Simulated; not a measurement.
# Nd3Si: one candidate of a structure search, part 2 of 2

The task: take a trial cell of Nd3Si to zero force and stress.

DFT PBE, scalar-relativistic, plane waves, PAW; 4f electrons in the core of a trivalent norm-conserving potential. The steps go on from the part before.

## (4) Final relaxation

The end of the coarse run is made exact in the group found at a tolerance of 0.06 Å and reduced to its primitive cell.

Input file input.yaml:

```yaml
crystal:
  lattice:
    - [0.0, 3.804043143, 3.804043143]
    - [3.804043143, 0.0, 3.804043143]
    - [3.804043143, 3.804043143, 0.0]
  atoms:
    - { symbol: Nd, position: [0.25, 0.25, 0.25] }
    - { symbol: Nd, position: [0.5, 0.5, 0.5] }
    - { symbol: Nd, position: [0.75, 0.75, 0.75] }
    - { symbol: Si, position: [0.0, 0.0, 0.0] }
basis:
  ecutwfc: 660
kpoints:
  mp_grid: { grid: [10, 10, 10] }
hamiltonian:
  xc: pbe
  pseudopotentials:
    kind: paw
    paw: { Nd: "pseudopotentials/pbe/nc/lanthanide_3plus/Nd.nc.paw" }
scf:
  occupations: { method: gaussian, width: 0.1 }
output:
  forces: true
  stress: true
  eigenvalues: true
  write_density: true
  write_potential: true
  elf: true
  volumetric_format: npy
relax:
  adjacent_minimum: "off"
  f_tol: 0.01
  max_steps: 80
  cell: { stress_tol: 0.05 }
```

The run is started by

```console
> dft run input.yaml --threads 1 --pin off --max-ram 2560MiB --backend cpu --events-out ev --progress --plain --runs-dir out
```

What it wrote:

```text
Warning: RAYON_NUM_THREADS=1 ignored (pool sized by the plan → 1); use --threads N
Nd: read from a norm-conserving record beside PAW files; such a site has no one-centre terms, and under a hybrid no exact exchange with its core (scaled_semilocal), whatever hamiltonian.pseudopotentials.frozen_core_exchange says
Engine: dft, x86_64-unknown-linux-gnu
Pseudopotentials: kind: paw
Pseudopotential: Nd, nc, valence charge 11, recommended cutoff 653.07327 eV (normal), <dir>
Pseudopotential: Si, paw, valence charge 4, recommended cutoff 420 eV (normal), Si.paw
Functional definition: PBE
  parameter kappa = 0.804
  parameter beta = 0.06672455060314922
  exchange = pbe_x(kappa = kappa, mu = beta*pi^2/3)
  correlation = pbe_c(beta = beta)
Crystal: 4 atoms, lattice volume = 110.095 Å³
Basis set: ecut = 660 eV, 4279 PW (Γ), exchange–correlation on 96×96×96 points (8 copies of the dense FFT grid, shifted against one another)
Bands: 23, of which v1, the nominal top of the filled ones, is band 19 counted from 1 (18 counted from 0)
Symmetry: 48 space group operations
Space group: Fm-3m (ITA 225), of the structure as read, at distance tolerance 4.8e-5 Å
k-points: 47 of 1000
Non-local potential: Nd, projectors of the file, l = 0: 2, l = 1: 2, l = 2: 2, l = 3: 1
Non-local potential: Si, projectors of the file, l = 0: 2, l = 1: 2, l = 2: 2
PAW form: soft (Blöchl's): semilocal exchange-correlation on the pseudo side does not see the compensation charge
PAW one-centre angular grid: Si, 110 points (default); XC on 64 Gauss nodes
Initial density: superposition of atomic densities (chi_scale 0.1, normalization cell, long waves kept (reshape's long-wave potential 0.00 eV rms))
Initial wavefunctions: pseudopotential atomic-orbital guess
Functional: x = pbe(κ = 0.804, μ = 0.2195149727645171), c = pbe(β = 0.06672455060314922)
SCF iter   1: F=—  HF=-3756.078200 eV  |F-HF|=—  |Δ(HF+E_count)|=         —  Δρ=1.95e-2  dr2=9.61e-1  ethr=3.10e-3  ⟨swp⟩=5.6  Hψ=4529  notcnv=0
preconditioner: auto → Kerker (q_TF=auto, 2.275 Å⁻¹)  [metal: Δε(μ)=0.012 eV  Ē_g=3.178 eV  σ=0.100 eV  W_gap=0.06  n_scr=14 (ndim 8)  ℏωp=12.8 eV  f_vac=0.000  D(μ)=6.95/eV (n_scr^D=64)]
SCF iter   2: F=—  HF=-3755.892143 eV  |F-HF|=—  |Δ(HF+E_count)|=   1.86e-1  Δρ=1.03e-2  dr2=2.09e-1  ethr=2.60e-3  ⟨swp⟩=1.7  Hψ=1494  notcnv=0
SCF iter   3: F=—  HF=-3755.838645 eV  |F-HF|=—  |Δ(HF+E_count)|=   5.35e-2  Δρ=1.62e-3  dr2=2.65e-3  ethr=5.66e-4  ⟨swp⟩=2.2  Hψ=1591  notcnv=0  defer=3
SCF iter   4: F=—  HF=-3755.837099 eV  |F-HF|=—  |Δ(HF+E_count)|=   1.55e-3  Δρ=5.78e-4  dr2=3.88e-4  ethr=7.17e-6  ⟨swp⟩=2.1  Hψ=2150  notcnv=0  defer=2
SCF iter   5: F=—  HF=-3755.837022 eV  |F-HF|=—  |Δ(HF+E_count)|=   7.75e-5  Δρ=7.38e-5  dr2=1.13e-5  ethr=1.05e-6  ⟨swp⟩=2.0  Hψ=1814  notcnv=0  defer=2
SCF iter   6: F=—  HF=-3755.836951 eV  |F-HF|=—  |Δ(HF+E_count)|=   7.07e-5  Δρ=1.41e-5  dr2=2.84e-7  ethr=3.06e-8  ⟨swp⟩=2.0  Hψ=1900  notcnv=0  defer=2
SCF iter   7: F=-3755.836951 eV  HF=-3755.836951 eV  |F-HF|=1.09e-8  |Δ(HF+E_count)|=   4.94e-8  Δρ=3.50e-6  dr2=2.12e-8  ethr=2.70e-10  ⟨swp⟩=12.3  Hψ=9035  notcnv=0
SCF 1 converged in 7 iterations: F = -3755.836951 eV  dr2 = 2.12e-8
relax step   1: F+E_penalty+E_count = -3755.83695097 eV  Δ(F+E_penalty+E_count) = +0.000e0 eV  max|allowed force component| = 3.238e-17 eV/Å  Δτ_max = 0.0000 Å  P = +0.307 GPa  Ω = 110.095 Å³  (7 SCF iters, dr2 threshold 1.00e-7 eV, accepted)
Crystal: 4 atoms, lattice volume = 110.952 Å³
Initial density: handed on by an earlier stage of this run
Initial wavefunctions: those handed on with the density
iter 1 solved again at ethr=1.89e-6 eV; its pass at ethr=3.10e-3 eV (dr2=7.01e-4 eV) is discarded
SCF iter   1: F=—  HF=-3755.837630 eV  |F-HF|=—  |Δ(HF+E_count)|=         —  Δρ=2.41e-4  dr2=1.07e-4  ethr=1.89e-6  ⟨swp⟩=2.4  Hψ=6443  notcnv=0
preconditioner: auto → Kerker (q_TF=auto, 2.272 Å⁻¹)  [metal: Δε(μ)=0.012 eV  Ē_g=3.311 eV  σ=0.100 eV  W_gap=0.07  n_scr=14 (ndim 8)  ℏωp=12.7 eV  f_vac=0.000  D(μ)=6.59/eV (n_scr^D=58)]
SCF iter   2: F=—  HF=-3755.837546 eV  |F-HF|=—  |Δ(HF+E_count)|=   8.47e-5  Δρ=1.49e-4  dr2=3.68e-5  ethr=2.90e-7  ⟨swp⟩=2.2  Hψ=1579  notcnv=0
SCF iter   3: F=—  HF=-3755.837533 eV  |F-HF|=—  |Δ(HF+E_count)|=   1.25e-5  Δρ=2.45e-5  dr2=3.56e-7  ethr=9.94e-8  ⟨swp⟩=2.0  Hψ=1920  notcnv=0
SCF iter   4: F=-3755.837533 eV  HF=-3755.837533 eV  |F-HF|=3.69e-9  |Δ(HF+E_count)|=   1.28e-8  Δρ=7.58e-6  dr2=3.56e-8  ethr=6.36e-10  ⟨swp⟩=11.5  Hψ=9247  notcnv=0
SCF 2 converged in 4 iterations: F = -3755.837533 eV  dr2 = 3.56e-8
relax step   2: F+E_penalty+E_count = -3755.83753325 eV  Δ(F+E_penalty+E_count) = -5.823e-4 eV  max|allowed force component| = 7.170e-17 eV/Å  Δτ_max = 0.0000 Å  P = -0.078 GPa  Ω = 110.952 Å³  energy of the carried Pulay correction = -2.245e-5 eV  (4 SCF iters, dr2 threshold 2.35e-7 eV, accepted)
Crystal: 4 atoms, lattice volume = 110.777 Å³
iter 1 solved again at ethr=7.86e-8 eV; its pass at ethr=3.10e-3 eV (dr2=2.91e-5 eV) is discarded
SCF iter   1: F=—  HF=-3755.837645 eV  |F-HF|=—  |Δ(HF+E_count)|=         —  Δρ=5.30e-5  dr2=4.67e-6  ethr=7.86e-8  ⟨swp⟩=2.3  Hψ=6431  notcnv=0
preconditioner: auto → Kerker (q_TF=auto, 2.273 Å⁻¹)  [metal: Δε(μ)=0.010 eV  Ē_g=3.313 eV  σ=0.100 eV  W_gap=0.05  n_scr=14 (ndim 8)  ℏωp=12.7 eV  f_vac=0.000  D(μ)=6.59/eV (n_scr^D=58)]
SCF iter   2: F=—  HF=-3755.837582 eV  |F-HF|=—  |Δ(HF+E_count)|=   6.29e-5  Δρ=3.21e-5  dr2=1.57e-6  ethr=1.26e-8  ⟨swp⟩=2.2  Hψ=1573  notcnv=0
SCF iter   3: F=-3755.837581 eV  HF=-3755.837581 eV  |F-HF|=6.20e-9  |Δ(HF+E_count)|=   5.16e-7  Δρ=4.65e-6  dr2=1.29e-8  ethr=4.14e-11  ⟨swp⟩=8.3  Hψ=8906  notcnv=0
SCF 3 converged in 3 iterations: F = -3755.837581 eV  dr2 = 1.29e-8
relax step   3: F+E_penalty+E_count = -3755.83758113 eV  Δ(F+E_penalty+E_count) = -4.788e-5 eV  max|allowed force component| = 1.237e-16 eV/Å  Δτ_max = 0.0000 Å  P = -0.001 GPa  Ω = 110.777 Å³  energy of the carried Pulay correction = -1.787e-5 eV  (3 SCF iters, dr2 threshold 1.53e-8 eV, accepted)
Initial wavefunctions: pseudopotential atomic-orbital guess (no wavefunctions were taken with the density)
iter 1 solved again at ethr=2.63e-7 eV; its pass at ethr=3.10e-3 eV (dr2=9.72e-5 eV) is discarded
SCF iter   1: F=—  HF=-3755.837664 eV  |F-HF|=—  |Δ(HF+E_count)|=         —  Δρ=5.44e-6  dr2=1.69e-8  ethr=2.63e-7  ⟨swp⟩=3.3  Hψ=8129  notcnv=0
eigensolver tolerance schedule: the retry pair's looser diagonalisation over-reported the residual by 5749.44 of it (diagonalisation noise at 0.95 of the residual, at the tolerance the schedule requests for it); recorded, not acted on — ethr = c·dr2/N_el stays at c = 1.0e-1
preconditioner: auto → Kerker (q_TF=auto, 2.273 Å⁻¹)  [metal: Δε(μ)=0.010 eV  Ē_g=3.313 eV  σ=0.100 eV  W_gap=0.06  n_scr=14 (ndim 8)  ℏωp=12.7 eV  f_vac=0.000  D(μ)=6.59/eV (n_scr^D=58)]
SCF iter   2: F=—  HF=-3755.837598 eV  |F-HF|=—  |Δ(HF+E_count)|=   6.57e-5  Δρ=2.41e-6  dr2=2.76e-9  ethr=4.57e-11  ⟨swp⟩=4.1  Hψ=2923  notcnv=0
SCF iter   3: F=—  HF=-3755.837598 eV  |F-HF|=—  |Δ(HF+E_count)|=   1.36e-9  Δρ=5.43e-7  dr2=1.74e-10  ethr=7.46e-12  ⟨swp⟩=2.0  Hψ=1830  notcnv=0
SCF iter   4: F=-3755.837598 eV  HF=-3755.837598 eV  |F-HF|=9.09e-13  |Δ(HF+E_count)|=  2.96e-11  Δρ=1.13e-7  dr2=1.04e-11  ethr=1.00e-12  ⟨swp⟩=8.3  Hψ=6454  notcnv=0
SCF 4 converged in 4 iterations: F = -3755.837598 eV  dr2 = 1.04e-11
relax step   4: F+E_penalty+E_count = -3755.83759844 eV  Δ(F+E_penalty+E_count) = -1.731e-5 eV  max|allowed force component| = 1.272e-16 eV/Å  Δτ_max = 0.0000 Å  P = -0.001 GPa  Ω = 110.777 Å³  stress off target by 1.12e-3 GPa  SCF on the basis re-selected at this cell (its energy is not comparable with the rows above)  (4 SCF iters)
basis re-selected at this cell: Δ(F+E_penalty+E_count) = -1.731e-5 eV, ΔP = -0.000 GPa vs the last step (what re-selecting the basis moved, of the pressure what is left beyond the Pulay correction that the steps carried, after the strain that the cell walked since its last selection, with what the two solves' SCF thresholds leave and, on support functions, any second-order correction that the steps lacked; it is no measure of the basis error at this ecutwfc). This SCF's stress stands 1.12e-3 GPa from its target on what of the cell is left free (relax.cell.stress_tol is 5.00e-2 GPa) and its largest allowed force component is 1.27e-16 eV/Å (relax.f_tol is 1.00e-2 eV/Å): within both
SCF converged after 4 iterations
Free energy (F): -3755.837598 eV
Harris-Foulkes:  -3755.837598 eV  (|F-HF|=9.09e-13)
Internal energy: -3755.804668 eV  (E = F + TS)
E sigma→0 (E₀):  -3755.821133 eV
Entropy (-TS):   -0.032931 eV (-8.233 meV/atom)
Fermi energy:    11.558473 eV
--- Per-component energies (eV) ---
  E_band       = -169.479446
  E_kinetic    = 766.316410
  E_local      = -1254.876323  (includes V_loc(G=0)·N_el)
  E_nonlocal   = 181.502410
  E_hartree    = 363.886027
  E_xc         = -819.853180
  E_vxc        = -588.137417  (∫ρ·V_xc dr)
  E_paw        = -512.286724  (= ΣΔE_a)
  E_vpaw       = -2.056542  (= ΣTr[D̂ρ^β])
  E_aug_tail   = 0.000001  (compensation charges beyond the density's cutoff)
  E_ewald      = -2480.493290
  E_smearing   = -0.032931  (= −TS)
  E_closure    = -0.000000  (closes the sum)
  Σ components = -3755.837598   (vs F -3755.837598, Δ=0.00e0)
--- Forces (eV/Å), atoms counted from 1 ---
  atom   1  Nd     0.00000000     0.00000000     0.00000000
  atom   2  Nd     0.00000000    -0.00000000    -0.00000000
  atom   3  Nd    -0.00000000    -0.00000000    -0.00000000
  atom   4  Si    -0.00000000     0.00000000     0.00000000
  max |Σ_I F_I| component: 3.70e-17 eV/Å
--- Stress (GPa, compression-positive) ---
       -0.001125       0.000000       0.000000
        0.000000      -0.001125       0.000000
        0.000000       0.000000      -0.001125
  P = ⅓ Tr σ = -0.0011 GPa (-0.011 kbar)
--- Band table (eV; the first three rows and the last of 47) ---
  k-point 0: bands = ["-26.4942", "-26.0598", "-26.0341", "-7.9004", "-7.9004", "-7.9004", "-7.4744", "-7.4744", "-7.4744", "-6.8451", "-6.8451", "-6.8451", "4.0835", "9.5914", "9.5914", "9.5914", "9.7984", "9.7984", "11.6055", "12.4277", "12.4277", "12.4277", "15.3694"]
  k-point 1: bands = ["-26.4882", "-26.0618", "-26.0387", "-7.9289", "-7.9202", "-7.9202", "-7.4539", "-7.4539", "-7.4162", "-6.8777", "-6.8451", "-6.8451", "4.1516", "9.3630", "9.4171", "9.4171", "10.1134", "10.1134", "11.9688", "12.3800", "12.3800", "12.3826", "14.8154"]
  k-point 2: bands = ["-26.4717", "-26.0679", "-26.0503", "-7.9713", "-7.9647", "-7.9647", "-7.4080", "-7.4080", "-7.2992", "-6.9585", "-6.8444", "-6.8444", "4.3247", "9.0443", "9.2995", "9.2995", "10.6241", "10.6241", "11.8850", "12.2687", "12.2687", "12.8869", "14.3474"]
  k-point 46: bands = ["-26.3931", "-26.1052", "-26.0965", "-8.2575", "-8.0660", "-7.8877", "-7.5383", "-7.0848", "-7.0672", "-6.9677", "-6.8978", "-6.8649", "4.7366", "9.0563", "9.3087", "10.0375", "10.8706", "11.4502", "11.5707", "11.8213", "12.5246", "12.7278", "13.1546"]
--- Relaxed structure (3 steps of the walk, 3 accepted, 1 SCFs on fresh bases) ---
  F+E_penalty+E_count = -3755.83759844 eV   max|allowed force component| = 1.272e-16 eV/Å   (the final SCF, on the basis selected at the relaxed cell)
  cell:  # Å, volume = 110.7770 Å³
    - [2.4959361442386995e-34, 3.811885157425728, 3.811885157425728]
    - [3.811885157425728, -6.56825301115447e-35, 3.811885157425728]
    - [3.811885157425728, 3.811885157425728, 3.184607520559767e-36]
  atoms:
    - { symbol: Nd, position: [0.25, 0.25, 0.25] }
    - { symbol: Nd, position: [0.5, 0.5, 0.5] }
    - { symbol: Nd, position: [0.75, 0.75, 0.75] }
    - { symbol: Si, position: [-6.26263984952524e-36, 2.1292975488385803e-35, 2.037006014213998e-35] }
```

It took 81 s on 1 thread of Intel Xeon at 2.70GHz, shared host; peak memory 0.55 GiB.

Step by step:

| step | energy from step 1 (eV/cell) | largest force component (eV/Å) | pressure (GPa) | volume (Å³) |
| --- | --- | --- | --- | --- |
| 1 | 0.0000 | 0.0000 | 0.31 | 110.09 |
| 2 | -0.0006 | 0.0000 | -0.08 | 110.95 |
| 3 | -0.0006 | 0.0000 | 0.00 | 110.78 |
| 4 | -0.0006 | 0.0000 | 0.00 | 110.78 |

Step 1 is the start. Step 4 repeats the geometry before it on a plane-wave basis chosen anew for that cell, so its energy need not be comparable with the rows above.

Lengths and angles in the start's conventional setting:

|  | before | after | change |
| --- | --- | --- | --- |
| a (Å) | 7.608 | 7.624 | +0.2 % |
| b (Å) | 7.608 | 7.624 | +0.2 % |
| c (Å) | 7.608 | 7.624 | +0.2 % |
| volume (Å³/atom) | 27.52 | 27.69 | +0.6 % |
| shortest distance (Å) | 3.294 | 3.301 | +0.2 % |
| space group (0.01 Å) | Fm-3m | Fm-3m | same |

The run keeps the 48 symmetry operations of the start, so it could not have lowered the symmetry.

Axes a, b and c in the maps are those of this run's conventional cell (a, b, c = 7.624, 7.624, 7.624 Å).

Density in a lattice plane of the grid's cell (edges 7.62 and 7.62 Å, at 0.000 of the third edge), which holds Nd and Si.

Ten even steps from ' ' (0.04 e/Å³) to '@' (2.02 e/Å³):
```
  ......          --%%@@**@@%%--          ......
......            ..--**%%**--..            ....
..                  ..........                  
                                                
                                                
                                                
......                  ..                  ....
%%**--..            ..........            ..--**
**@@%%--          ......  ......          --%%@@
  ==@@==..        ....      ....        ..==@@==
**@@%%--          ......  ......          --%%@@
%%**--..            ..........            ..--**
......                  ..                  ....
                                                
                                                
                                                
..                  ..........                  
......            ..--**%%**--..            ....
  ......          --%%@@**@@%%--          ......
    ....        ..==@@==  ==@@==..        ....  
```
Columns run along the first of these edges and rows up along the second, over one cell in 24 and 20 even steps from the bottom left corner. Atoms in the plane (fractional): Nd at (0.00, 0.50), Nd at (0.50, 0.00), Si at (0.00, 0.00), Si at (0.50, 0.50).

ELF in the same plane.

Ten even steps from '0' (0.01) to '9' (0.85):
```
457986412797479721468975
889875422479998422457898
998653332224442223335689
776433333321112333333467
444332223344444332223344
112333333467776433333321
442223335689998653332224
997422457898889875422489
479721468975457986412797
039821478964746987412893
479721468975457986412797
998422457898889875422479
442223335689998653332224
112333333467776433333321
444332223344444332223344
776433333321112333333467
998653332224442223335689
889875422489997422457898
457986412797479721468975
746987412893039821478964
```
Columns run along the first of these edges and rows up along the second, over one cell in 24 and 20 even steps from the bottom left corner. Atoms in the plane (fractional): Nd at (0.00, 0.50), Nd at (0.50, 0.00), Si at (0.00, 0.00), Si at (0.50, 0.50).

Both are smooth fields of the valence electrons: close to the nuclei they are not physical.

The highest ELF values outside the cores: 0.80 in the shell around Si, 1.0 Å from Si.

## (5) Results

The summary covers parts 1 to 2. Changes of volume or cell count from the first structure of part 1.

| quantity | value |
| --- | --- |
| symmetry at the end (tolerance 0.05 Å) | space group Fm-3m (No. 225) |
| conventional cell | a = 7.624 Å, b = 7.624 Å, c = 7.624 Å, α = 90.00°, β = 90.00°, γ = 90.00° |
| volume | 27.69 Å³/atom |
| energy over the elements | -0.01 eV/atom |
| gap on the mesh | none (metal) |

In words: The space group Fm-3m (No. 225) is kept, and the volume per atom shrinks by 17.3 % from the first guess. The formation energy of this structure is too near zero to say whether it is bound against the elements. No finished test with a distortion of lower symmetry is shown, so the end may be a saddle point. Spin-orbit coupling is left out for Nd. The lanthanide's 4f electrons sit in the core of its potential, so it is trivalent by construction and shows no f bands or moments.

